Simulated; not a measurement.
**I (Cmce): equation of state with a fit**

Where is the equilibrium volume of I (Cmce), and how stiff is it? A script is to give an equation of state with a fit; the system is I (Cmce).

Computed with an electronic-structure code through its Python package. Level of theory: DFT PBEsol, plane waves, PAW.

**1. The structure**

Symmetry: Cmce, No. 64, orthorhombic system. The conventional cell has a = 7.270 Å, b = 4.790 Å, c = 9.793 Å, α = 90.00°, β = 90.00°, γ = 90.00°. Around I (site symmetry m) lie 1 I at 2.68 Å.

No structure file is read: the coordinates are typed or built in the script.

**2. Script**

Contents of eos_i.py:

```python
import warnings

import dft as az
import numpy as np
from scipy.optimize import curve_fit

vectors0 = np.array([
    [3.635035, -2.39502, 0.0],
    [3.635035, 2.39502, 0.0],
    [0.0, 0.0, 9.79344],
])
sites = [
    ("I", (0.8507, 0.1493, 0.8844)),
    ("I", (0.3507, 0.6493, 0.6156)),
    ("I", (0.1493, 0.8507, 0.1156)),
    ("I", (0.6493, 0.3507, 0.3844)),
]


def build(cell):
    crystal = az.Crystal(lattice=az.Lattice.of(cell))
    for symbol, position in sites:
        crystal = crystal.atom(symbol, position)
    return crystal

def vinet(v, e0, v0, b0, b1):
    eta = (v / v0) ** (1 / 3)
    return e0 + 2 * b0 * v0 / (b1 - 1) ** 2 * (2 - (5 + 3 * b1 * (eta - 1) - 3 * eta) * np.exp(-1.5 * (b1 - 1) * (eta - 1)))


def main() -> None:
    warnings.simplefilter("ignore", az.DeckWarning)

    volumes, energies = [], []
    for scale in np.linspace(0.95, 1.07, 5):
        cell = vectors0 * scale ** (1 / 3)
        job = (
            build(cell).calculation()
            .functional("pbesol")
            .pseudopotentials("paw")
            .basis(320)
            .occupations("Fixed")
            .mixing("anderson", preconditioner="none")
            .scf(tolerance=1e-05, max_iterations=200, lower_state_search="standard")
            .kpoints(6, 6, 3)
        )
        rep = job.run(threads=1, pin="off").report
        volumes.append(abs(np.linalg.det(cell)) / len(sites))
        energies.append(rep["free_energy_ev"] / len(sites))
        print(f"V = {volumes[-1]:8.4f} A^3/atom  F = {energies[-1]:.5f} eV/atom")

    guess = (min(energies), volumes[int(np.argmin(energies))], 0.5, 4.5)
    (e0, v0, b0, b1), _ = curve_fit(vinet, np.array(volumes), np.array(energies), p0=guess, maxfev=20000)
    print(f"Vinet fit: V0 = {v0:.4f} A^3/atom, B0 = {160.21766 * b0:.1f} GPa, B1 = {b1:.2f}")
    print("largest residual", round(1000 * float(np.abs(vinet(np.array(volumes), e0, v0, b0, b1) - energies).max()), 3), "meV/atom")


if __name__ == "__main__":
    main()
```

**3. The input behind the calls**

The engine receives this input (first run):

```yaml
crystal:
  lattice:
    - [3.573412332671852, -2.3544185970687326, 0.0]
    - [3.573412332671852, 2.3544185970687326, 0.0]
    - [0.0, 0.0, 9.627417418341729]
  atoms:
    - { symbol: I, position: [0.8507, 0.1493, 0.8844] }
    - { symbol: I, position: [0.3507, 0.6493, 0.6156] }
    - { symbol: I, position: [0.1493, 0.8507, 0.1156] }
    - { symbol: I, position: [0.6493, 0.3507, 0.3844] }
basis:
  ecutwfc: 320.0
kpoints:
  mp_grid:
    grid: [6, 6, 3]
hamiltonian:
  xc: pbesol
  pseudopotentials:
    kind: paw
scf:
  max_iter: 200
  convergence:
    dr2_threshold: 1.0e-05
  lower_state_search: standard
  mixing:
    algorithm: anderson
    preconditioner: none
  occupations:
    method: fixed
```

**4. Running it**

Run with:

```bash
$ python eos_i.py
```

Output:

```text
V =  40.4992 A^3/atom  F = -7432.20898 eV/atom
V =  41.7781 A^3/atom  F = -7432.21722 eV/atom
V =  43.0571 A^3/atom  F = -7432.21899 eV/atom
V =  44.3360 A^3/atom  F = -7432.21514 eV/atom
V =  45.6149 A^3/atom  F = -7432.20633 eV/atom
Vinet fit: V0 = 42.7962 A^3/atom, B0 = 24.3 GPa, B1 = 3.47
largest residual 0.009 meV/atom
```

It took 9.6 s on 1 thread of Intel Xeon 6975P-C (Granite Rapids), shared host; peak memory 0.52 GiB.

**5. What changed from run to run**

The engine's inputs for some of the other runs:

Run 2, against run 1:

```diff
@@ -3,3 +3,3 @@
-    - [3.573412332671852, -2.3544185970687326, 0.0]
-    - [3.573412332671852, 2.3544185970687326, 0.0]
-    - [0.0, 0.0, 9.627417418341729]
+    - [3.6106380568522347, -2.378945555936116, 0.0]
+    - [3.6106380568522347, 2.378945555936116, 0.0]
+    - [0.0, 0.0, 9.727710234289066]
```

Run 4, against run 1:

```diff
@@ -3,3 +3,3 @@
-    - [3.573412332671852, -2.3544185970687326, 0.0]
-    - [3.573412332671852, 2.3544185970687326, 0.0]
-    - [0.0, 0.0, 9.627417418341729]
+    - [3.6828698934654778, -2.426537035337401, 0.0]
+    - [3.6828698934654778, 2.426537035337401, 0.0]
+    - [0.0, 0.0, 9.922315831748676]
```

Run 5, against run 1:

```diff
@@ -3,3 +3,3 @@
-    - [3.573412332671852, -2.3544185970687326, 0.0]
-    - [3.573412332671852, 2.3544185970687326, 0.0]
-    - [0.0, 0.0, 9.627417418341729]
+    - [3.717946955952018, -2.449648302820799, 0.0]
+    - [3.717946955952018, 2.449648302820799, 0.0]
+    - [0.0, 0.0, 10.016819765503973]
```

**6. What each run gave**

The 5 runs, in the order started:

| run | volume (Å³/atom) | energy from run 3 (meV/atom) | gap on the mesh (eV) | SCF cycles | CPU time (s) |
| --- | --- | --- | --- | --- | --- |
| 1 | 40.499 | 10.01 | 1.36 | 5 | 1.6 |
| 2 | 41.778 | 1.77 | 1.31 | 5 | 1.6 |
| 3 | 43.057 | 0.00 | 1.25 | 5 | 1.7 |
| 4 | 44.336 | 3.85 | 1.19 | 5 | 1.8 |
| 5 | 45.615 | 12.65 | 1.13 | 5 | 1.9 |

**7. Outcome**

```
                      quantity           value
                 runs compared               5
               range of energy  12.65 meV/atom
lowest point, volume (Å³/atom)          43.057
```

Runs 1, 2, 3, 4, 5: each has a cutoff under the recommended one, so what rests on them isn't a property of the system. A third-order Birch-Murnaghan fit through the 5 points (the script's own form differs a little) has its minimum at 42.80 Å³ an atom, 0.4 % above the typed cell, with a bulk modulus of 24 GPa and dB/dP = 3.5. From that minimum the energy rises by 10.1 meV an atom on the compressed side and 12.8 meV on the expanded side. Caveats:
- The cutoff lies under the one recommended for these potentials.
- Shape and fractional positions are held along the curve, so the bulk modulus is an upper value where they are free to relax, by a factor of two or more in layered or hydrogen-bonded cells.
- Under the recommended cutoff a pressure can be off by several GPa, even in sign.
- The script silences the warnings on its input, which a real study should read.
